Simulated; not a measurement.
# S on Pt (111), part 4 of 4

Aim: for Pt, find where and how strongly S adsorbs.

DFT PBE, scalar-relativistic, plane waves, PAW. Earlier steps stand in the parts before.

### Step 5. S put at a hollow (nearest Pt) site

input.yaml

```yaml
crystal:
  lattice:
    - [4.8623767104, 0.0, 0.0]
    - [-2.4311883552, 4.210941754, 0.0]
    - [0.0, 0.0, 25.8764390892]
  atoms:
    - { symbol: Pt, position: [0.0, 0.3333333333, 0.3284841462] }
    - { symbol: Pt, position: [0.3333333333, 0.0, 0.3284841462] }
    - { symbol: Pt, position: [0.6666666667, 0.6666666667, 0.3284841462] }
    - { symbol: Pt, position: [0.3333333333, 0.3333333333, 0.4170645863] }
    - { symbol: Pt, position: [0.6666666667, 0.0, 0.4170645863] }
    - { symbol: Pt, position: [0.0, 0.6666666667, 0.4170645863] }
    - { symbol: Pt, position: [0.6666666667, 0.3333333333, 0.5048500482] }
    - { symbol: Pt, position: [0.0, 0.0, 0.5048500482] }
    - { symbol: Pt, position: [0.3333333333, 0.6666666667, 0.5048500482] }
    - { symbol: Pt, position: [0.0, 0.3333333333, 0.5940235188] }
    - { symbol: Pt, position: [0.3333333333, 0.0, 0.5940235188] }
    - { symbol: Pt, position: [0.6666666667, 0.6666666667, 0.5940235188] }
    - { symbol: S, position: [0.3333333333, 0.6666666667, 0.6635848674] }
basis:
  ecutwfc: 420
kpoints:
  mp_grid: { grid: [6, 6, 1] }
hamiltonian:
  xc: pbe
scf:
  occupations: { method: gaussian, width: 0.1 }
output:
  forces: true
  eigenvalues: true
relax:
  adjacent_minimum: "off"
  f_tol: 0.03
  max_steps: 70
  constraints: [{ sites: [0, 1, 2, 3, 4, 5] }]
efield:
  axis: 3
  dipole_correction: true
```

Command:

```sh
$ dft run input.yaml --threads 4 --pin off --max-ram 10240MiB --backend cpu --events-out ev --progress --plain --runs-dir out
```

Output:

```text
[... 79 lines left out ...]
SCF 5 converged in 7 iterations: F = -151176.119409 eV  dr2 = 7.04e-8
relax step   5: F+E_penalty+E_count = -151176.11940944 eV  Δ(F+E_penalty+E_count) = -1.187e-3 eV  max|allowed force component| = 8.408e-3 eV/Å  Δτ_max = 0.0131 Å  (7 SCF iters, accepted)
SCF converged after 7 iterations
Free energy (F): -151176.119409 eV
Harris-Foulkes:  -151176.119409 eV  (|F-HF|=9.52e-9)
Internal energy: -151176.029464 eV  (E = F + TS)
E sigma→0 (E₀):  -151176.074437 eV
Entropy (-TS):   -0.089946 eV (-6.919 meV/atom)
Fermi energy:    4.906220 eV
Dipole field:    D = 0.029357 V/Å  (p = 0.085956 e·Å, saw-weighted, corrected)
Work function:   Φ+ = 4.9228 eV   Φ− = 5.6825 eV
Levels:          The Fermi level and band energies are counted from a zero that moves with the ramp; work functions are not
--- Per-component energies (eV) ---
  E_band       = -5480.849017
  E_kinetic    = 7743.859260
  E_local      = -401118.682587  (includes V_loc(G=0)·N_el)
  E_nonlocal   = 2428.778475
  E_hartree    = 196318.123652
  E_xc         = -3229.799268
  E_vxc        = -3709.461273  (∫ρ·V_xc dr)
  E_paw        = -114048.099211  (= ΣΔE_a)
  E_vpaw       = -3466.511130  (= ΣTr[D̂ρ^β])
  E_aug_tail   = 0.002450  (compensation charges beyond the density's cutoff)
  E_efield     = 0.001262  (sawtooth field / dipole correction)
  E_vefield    = 4.846060  (∫n·V_field dr)
  E_ewald      = 160729.786504
  E_smearing   = -0.089946  (= −TS)
  E_closure    = 0.000000  (closes the sum)
  Σ components = -151176.119409   (vs F -151176.119409, Δ=0.00e0)
--- Forces (eV/Å), atoms counted from 1 ---
  atom   1  Pt    -0.02113632    -0.03660918    -0.15054447
  atom   2  Pt    -0.02113632     0.03660918    -0.15054447
  atom   3  Pt     0.04227264    -0.00000000    -0.15054447
  atom   4  Pt     0.05799668    -0.10045319     0.15076181
  atom   5  Pt     0.05799668     0.10045319     0.15076181
  atom   6  Pt    -0.11599336     0.00000000     0.15076181
  atom   7  Pt     0.00000000     0.00000000    -0.00159519
  atom   8  Pt    -0.00000000    -0.00000000    -0.00159519
  atom   9  Pt    -0.00000000     0.00000000    -0.00840802
  atom  10  Pt     0.00227017     0.00393206     0.00419017
  atom  11  Pt     0.00227017    -0.00393206     0.00419017
  atom  12  Pt    -0.00454035     0.00000000     0.00419017
  atom  13  S     -0.00000000     0.00000000    -0.00176451
  max |Σ_I F_I| component: 1.40e-4 eV/Å
--- Band table (eV; the first three rows and the last of 7) ---
  k-point 0: bands = ["-93.5646", "-93.5434", "-93.5434", "-93.4255", "-93.4092", "-93.4021", "-93.4021", "-93.3962", "-93.3498", "-92.9691", "-92.9483", "-92.9483", "-48.1331", "-48.0607", "-48.0607", "-47.8041", "-47.7627", "-47.7455", "-47.7455", "-47.7379", "-47.7379", "-47.7228", "-47.7165", "-47.6985", "-47.6985", "-47.6603", "-47.6603", "-47.6306", "-47.5934", "-47.5934", "-47.5324", "-47.5256", "-47.5118", "-47.5118", "-47.4961", "-47.4961", "-47.4785", "-47.4689", "-47.4689", "-47.3472", "-47.3458", "-47.3368", "-47.3368", "-47.1286", "-47.1286", "-46.9699", "-46.9372", "-46.9372", "-9.4909", "-4.3089", "-3.0623", "-2.2356", "-1.8600", "-1.1211", "-1.1211", "-0.3813", "-0.3178", "-0.2389", "-0.2115", "-0.2115", "-0.1090", "-0.1090", "0.2975", "0.3348", "0.3432", "0.3432", "0.6178", "0.6178", "0.6742", "0.6742", "1.0504", "1.1565", "1.2934", "1.3448", "1.4044", "1.4044", "1.4436", "1.4436", "1.5543", "1.5543", "1.6270", "1.6270", "1.7289", "2.0050", "2.0050", "2.0918", "2.1048", "2.1540", "2.1564", "2.1564", "2.2116", "2.2116", "2.9382", "2.9382", "3.2055", "3.2055", "3.3669", "3.3781", "3.4444", "3.4444", "3.5900", "3.5900", "4.1341", "4.1341", "4.1383", "4.4845", "4.4845", "4.5251", "4.5523", "4.6091", "4.6091", "4.8060", "4.8060", "5.0805", "5.0805", "5.2693", "7.6678", "9.4922", "9.4922", "9.5413", "9.5866", "9.7056", "9.7056", "10.0332", "10.2800", "10.2800", "10.2951", "10.7779", "11.2977", "11.3625", "11.3625", "11.5305", "12.0320", "12.0320"]
[... 3 lines left out ...]
--- Relaxed structure (5 steps of the walk, 5 accepted, 0 SCFs on fresh bases) ---
  F+E_penalty+E_count = -151176.11940944 eV   max|allowed force component| = 8.408e-3 eV/Å
  atoms:
    - { symbol: Pt, position: [-1.666666804567285e-11, 0.33333333331666665, 0.3284841462] }
    - { symbol: Pt, position: [0.3333333333333333, 1.6666581220538875e-11, 0.3284841462] }
    - { symbol: Pt, position: [0.6666666666833334, 0.6666666666666666, 0.3284841462] }
    - { symbol: Pt, position: [0.33333333333333337, 0.33333333331666665, 0.4170645863] }
    - { symbol: Pt, position: [0.6666666666833335, 1.6666571968680335e-11, 0.4170645863] }
    - { symbol: Pt, position: [-1.666666804567285e-11, 0.6666666666666665, 0.4170645863] }
    - { symbol: Pt, position: [0.6666666666666667, 0.33333333333333326, 0.5068665850767916] }
    - { symbol: Pt, position: [-2.846725704166031e-17, -9.607699251585603e-17, 0.5068665850767916] }
    - { symbol: Pt, position: [0.3333333333333333, 0.6666666666666666, 0.5039324231526873] }
    - { symbol: Pt, position: [-0.0032515792845476954, 0.3300817540487856, 0.5966629217957938] }
    - { symbol: Pt, position: [0.33333333333333337, 0.003251579284547634, 0.5966629217957938] }
    - { symbol: Pt, position: [0.6699182459512145, 0.6666666666666666, 0.5966629217957938] }
    - { symbol: S, position: [0.3333333333333333, 0.6666666666666666, 0.6577035788968516] }
```

It took 41 s on 4 threads of Intel Xeon Platinum 8488C (Sapphire Rapids), shared host; peak memory 1.8 GiB.

The relaxation lowered the energy by 0.274 eV over 5 steps; the largest move was 0.15 Å.

Read from this run: work function 4.92 eV (top face), 5.68 eV (bottom face); dipole along +c 0.086 e·Å per cell.

Plane-averaged electrostatic potential energy of an electron across the slab, counted from the Fermi level:

(z (Å), V (eV)): (2.59, 5.68), (2.88, 5.68), (3.45, 5.68), (3.74, 5.68), (4.31, 5.68), (4.60, 5.68), (5.18, 5.68), (5.46, 5.67), (6.04, 5.61), (6.33, 5.53), (6.61, 5.33), (7.19, 3.85), (7.48, 1.44), (8.05, -14.97), (8.34, -22.11), (8.91, -16.33), (9.20, -6.75), (9.78, -0.38), (10.06, -6.22), (10.64, -22.53), (10.93, -22.79), (11.21, -16.39), (11.79, -0.68), (12.08, -0.53), (12.65, -15.80), (12.94, -22.49), (13.51, -16.34), (13.80, -6.81), (14.38, -0.03), (14.66, -4.92), (14.95, -14.43), (15.53, -23.45), (15.81, -18.17), (16.39, -2.89), (16.68, -1.66), (17.25, -0.47), (17.54, 1.08), (18.11, 4.25), (18.40, 4.66), (18.98, 4.88), (19.26, 4.91), (19.55, 4.92), (20.13, 4.92), (20.41, 4.92), (20.99, 4.92), (21.28, 4.92), (21.85, 4.92), (22.14, 4.92), (22.71, 4.92), (23.00, 4.92)

### Step 6. Adsorption of S: the sites compared

E_ads = E(slab + S) − E(slab) − E(free S), negative where bound. The free S was computed alone in a box, spin-polarised where it has unpaired electrons: -899.001 eV. Places are fractions of a and b; there is one adsorbate per 20.5 Å². Heights count from the highest slab atom, and bonded means within 1.25 times the sum of covalent radii.

| start | ends at | E_ads (eV) | height (Å) | shortest contact (Å) | Δφ, top (eV) | Δ dipole (e·Å) |
| --- | --- | --- | --- | --- | --- | --- |
| top (Pt) at (0.33, 0.00) | (0.33, 0.00), 1 bonded | -2.74 | 2.11 | S–Pt 2.17 | +0.10 | -0.013 |
| hollow (nearest Pt) at (0.00, 0.67) | (0.00, 0.67), 3 bonded | -4.83 | 1.54 | S–Pt 2.27 | -0.65 | +0.075 |
| bridge (Pt-Pt) at (0.00, 0.83) | (0.00, 0.67), 3 bonded | -4.83 | 1.54 | S–Pt 2.28 | -0.65 | +0.074 |
| hollow (nearest Pt) at (0.33, 0.67) | (0.33, 0.67), 3 bonded | -4.66 | 1.58 | S–Pt 2.27 | -0.78 | +0.087 |

### Step 7. Summary of results

The summary covers parts 1 to 4.

| quantity | value |
| --- | --- |
| S: lowest end | E_ads -4.83 eV, from the hollow (nearest Pt) start, 3 bonded, 1.54 Å high |

In words: The strongest binding of S is 4.83 eV, a strong chemical bond when counted from the free atom, not from the element's molecule or solid; the ends span 2.09 eV. It lowers the work function by 0.65 eV, as a dipole layer with its positive end outwards does. The slab runs have no spin polarisation, while the free adsorbate has its spin; a moment that survived on the surface would lower E_ads. A start on a symmetric site keeps its symmetry, so an end may be a saddle point and not a minimum. Spin-orbit coupling is left out for Pt.
